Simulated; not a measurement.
This session for a charge-density difference against the sublattices of BPd4, space group Pmm2 with the DFT code, driven from Python holds a mistake.

Typed at the interpreter:
```pycon
>>> import dft as az
>>> import numpy as np
>>> vectors0 = np.array([
...     [1.530462, 0.0, 0.0],
...     [0.0, 2.309962, 0.0],
...     [0.0, 0.0, 3.099162],
... ])
>>> sites = [
...     ('B', [0.5, 0.0, 0.863227]),
...     ('Pd', [0.5, 0.5, 0.867561]),
...     ('Pd', [0.0, 0.5, 0.329164]),
...     ('Pd', [0.0, 0.0, 0.61947]),
...     ('Pd', [0.5, 0.0, 0.197578]),
... ]
>>> def make_crystal(cell):
...     crystal = az.Crystal(lattice=az.Lattice.of(cell))
...     for symbol, position in sites:
...         crystal = crystal.atom(symbol, position)
...     return crystal
...
>>> # same cell, cutoff and mesh for the crystal and its parts
>>> def solve(crystal):
...     return (
...         crystal.calculation()
...         .functional(az.Functional.LDA)
...         .occupations('Marzari-Vanderbilt')
...         .scf(max_iterations=55)
...         .basis(460, grid_basis='typed')
...         .kpoints(15, 10, 7)
...         .density()
...         .run(threads=1)
...     )
...
>>> whole = solve(make_crystal(vectors0))
>>> difference = whole.density().channels[0].density_e_per_ang3.copy()
>>> binding = whole.report['free_energy_ev']
>>> for element in ['B', 'Pd']:
...     part = az.Crystal(lattice=az.Lattice.of(vectors0))
...     for symbol, position in sites:
...         if symbol == element:
...             part = part.atom(symbol, position)
...     alone = solve(part)
...     difference -= alone.density().channels[0].density_e_per_ang3
...     binding -= alone.report['free_energy_ev']
...     print(f'{element} sublattice: {alone.report["n_electrons"]:g} electrons, {alone.report["n_iterations"]} iterations')
...
B sublattice: 3 electrons, 6 iterations
Pd sublattice: 72 electrons, 11 iterations
>>> voxel = abs(np.linalg.det(vectors0)) / difference.size
>>> print(f'energy of the crystal less its unpolarised sublattices: {binding / len(sites):.4f} eV/atom')
energy of the crystal less its unpolarised sublattices: 31.5037 eV/atom
>>> print(f'net charge of the difference {difference.sum() * voxel:.5f} e, charge rearranged {0.5 * np.abs(difference).sum() * voxel:.3f} e')
net charge of the difference 0.00000 e, charge rearranged 0.926 e
>>> print(f'extremes {difference.min():.4f} and {difference.max():.4f} e/A^3')
extremes -0.7176 and 1.3661 e/A^3
>>> for (symbol, position) in sites:
...     index = tuple(int(round(p * n)) % n for p, n in zip(position, difference.shape))
...     print(f'  change of the pseudo-density at the grid point nearest {symbol}: {difference[index]:+.4f} e/A^3')
...
  change of the pseudo-density at the grid point nearest B: -0.5331 e/A^3
  change of the pseudo-density at the grid point nearest Pd: +0.1890 e/A^3
  change of the pseudo-density at the grid point nearest Pd: -0.0318 e/A^3
  change of the pseudo-density at the grid point nearest Pd: +0.2590 e/A^3
  change of the pseudo-density at the grid point nearest Pd: -0.0202 e/A^3
>>> profile = difference.mean(axis=(0, 1))
>>> print('planar mean along the third vector:', np.round(profile[:: max(len(profile) // 12, 1)], 4))
planar mean along the third vector: [ 0.0741 -0.0367 -0.0119 -0.1021 -0.0322 -0.0337 -0.1098 -0.1189  0.0523
  0.1154  0.0723  0.1312]
```

No error stopped it. What is wrong with the input all the same?

The fault: the cell is far too small. Mended:

```diff
--- before
+++ after
@@
 vectors0 = np.array([
-    [1.530462, 0.0, 0.0],
-    [0.0, 2.309962, 0.0],
-    [0.0, 0.0, 3.099162],
+    [2.89203, 0.0, 0.0],
+    [0.0, 4.365008, 0.0],
+    [0.0, 0.0, 5.856315],
 ])
@@
         .basis(460, grid_basis='typed')
-        .kpoints(15, 10, 7)
+        .kpoints(8, 5, 4)
         .density()
```

Typed at the interpreter:
```pycon
[earlier lines as before]
>>> vectors0 = np.array([
...     [2.89203, 0.0, 0.0],
...     [0.0, 4.365008, 0.0],
...     [0.0, 0.0, 5.856315],
... ])
>>> sites = [
...     ('B', [0.5, 0.0, 0.863227]),
...     ('Pd', [0.5, 0.5, 0.867561]),
...     ('Pd', [0.0, 0.5, 0.329164]),
...     ('Pd', [0.0, 0.0, 0.61947]),
...     ('Pd', [0.5, 0.0, 0.197578]),
... ]
>>> def make_crystal(cell):
...     crystal = az.Crystal(lattice=az.Lattice.of(cell))
...     for symbol, position in sites:
...         crystal = crystal.atom(symbol, position)
...     return crystal
...
>>> # same cell, cutoff and mesh for the crystal and its parts
>>> def solve(crystal):
...     return (
...         crystal.calculation()
...         .functional(az.Functional.LDA)
...         .occupations('Marzari-Vanderbilt')
...         .scf(max_iterations=55)
...         .basis(460, grid_basis='typed')
...         .kpoints(8, 5, 4)
...         .density()
...         .run(threads=1)
...     )
...
>>> whole = solve(make_crystal(vectors0))
>>> difference = whole.density().channels[0].density_e_per_ang3.copy()
>>> binding = whole.report['free_energy_ev']
>>> for element in ['B', 'Pd']:
...     part = az.Crystal(lattice=az.Lattice.of(vectors0))
...     for symbol, position in sites:
...         if symbol == element:
...             part = part.atom(symbol, position)
...     alone = solve(part)
...     difference -= alone.density().channels[0].density_e_per_ang3
...     binding -= alone.report['free_energy_ev']
...     print(f'{element} sublattice: {alone.report["n_electrons"]:g} electrons, {alone.report["n_iterations"]} iterations')
...
B sublattice: 3 electrons, 7 iterations
Pd sublattice: 72 electrons, 8 iterations
>>> voxel = abs(np.linalg.det(vectors0)) / difference.size
>>> print(f'energy of the crystal less its unpolarised sublattices: {binding / len(sites):.4f} eV/atom')
energy of the crystal less its unpolarised sublattices: -1.5798 eV/atom
>>> print(f'net charge of the difference {difference.sum() * voxel:.5f} e, charge rearranged {0.5 * np.abs(difference).sum() * voxel:.3f} e')
net charge of the difference -0.00000 e, charge rearranged 0.694 e
>>> print(f'extremes {difference.min():.4f} and {difference.max():.4f} e/A^3')
extremes -0.5957 and 0.2820 e/A^3
>>> for (symbol, position) in sites:
...     index = tuple(int(round(p * n)) % n for p, n in zip(position, difference.shape))
...     print(f'  change of the pseudo-density at the grid point nearest {symbol}: {difference[index]:+.4f} e/A^3')
...
  change of the pseudo-density at the grid point nearest B: -0.1174 e/A^3
  change of the pseudo-density at the grid point nearest Pd: -0.0020 e/A^3
  change of the pseudo-density at the grid point nearest Pd: -0.0002 e/A^3
  change of the pseudo-density at the grid point nearest Pd: +0.0357 e/A^3
  change of the pseudo-density at the grid point nearest Pd: +0.0355 e/A^3
>>> profile = difference.mean(axis=(0, 1))
>>> print('planar mean along the third vector:', np.round(profile[:: max(len(profile) // 12, 1)], 4))
planar mean along the third vector: [ 0.0114  0.0036 -0.0104  0.0055  0.0023 -0.0019  0.0001 -0.0043 -0.0073
 -0.0015 -0.0058  0.0135  0.0165 -0.0237  0.0009]
```

What to keep in mind:
- For a metal this k-point mesh is coarse: on a finer one energies can move by several to tens of meV an atom and pressures by half a GPa or more, differences at one mesh by less.
- Densities and potentials on the grid are those of the valence electrons, and inside the cores they hang on the potentials used.
- The structure comes from a database of computed cells and needn't be a stable or known phase.
- Charge moved counts every rearrangement, bonding and polarisation too, and is no transfer between atoms; the bare sublattices are artificial references. Values near the nuclei depend on the potentials.
- Wall time of the script: 24 s on 1 thread of Arm Neoverse V1 (shared host), peak memory 0.42 GiB.
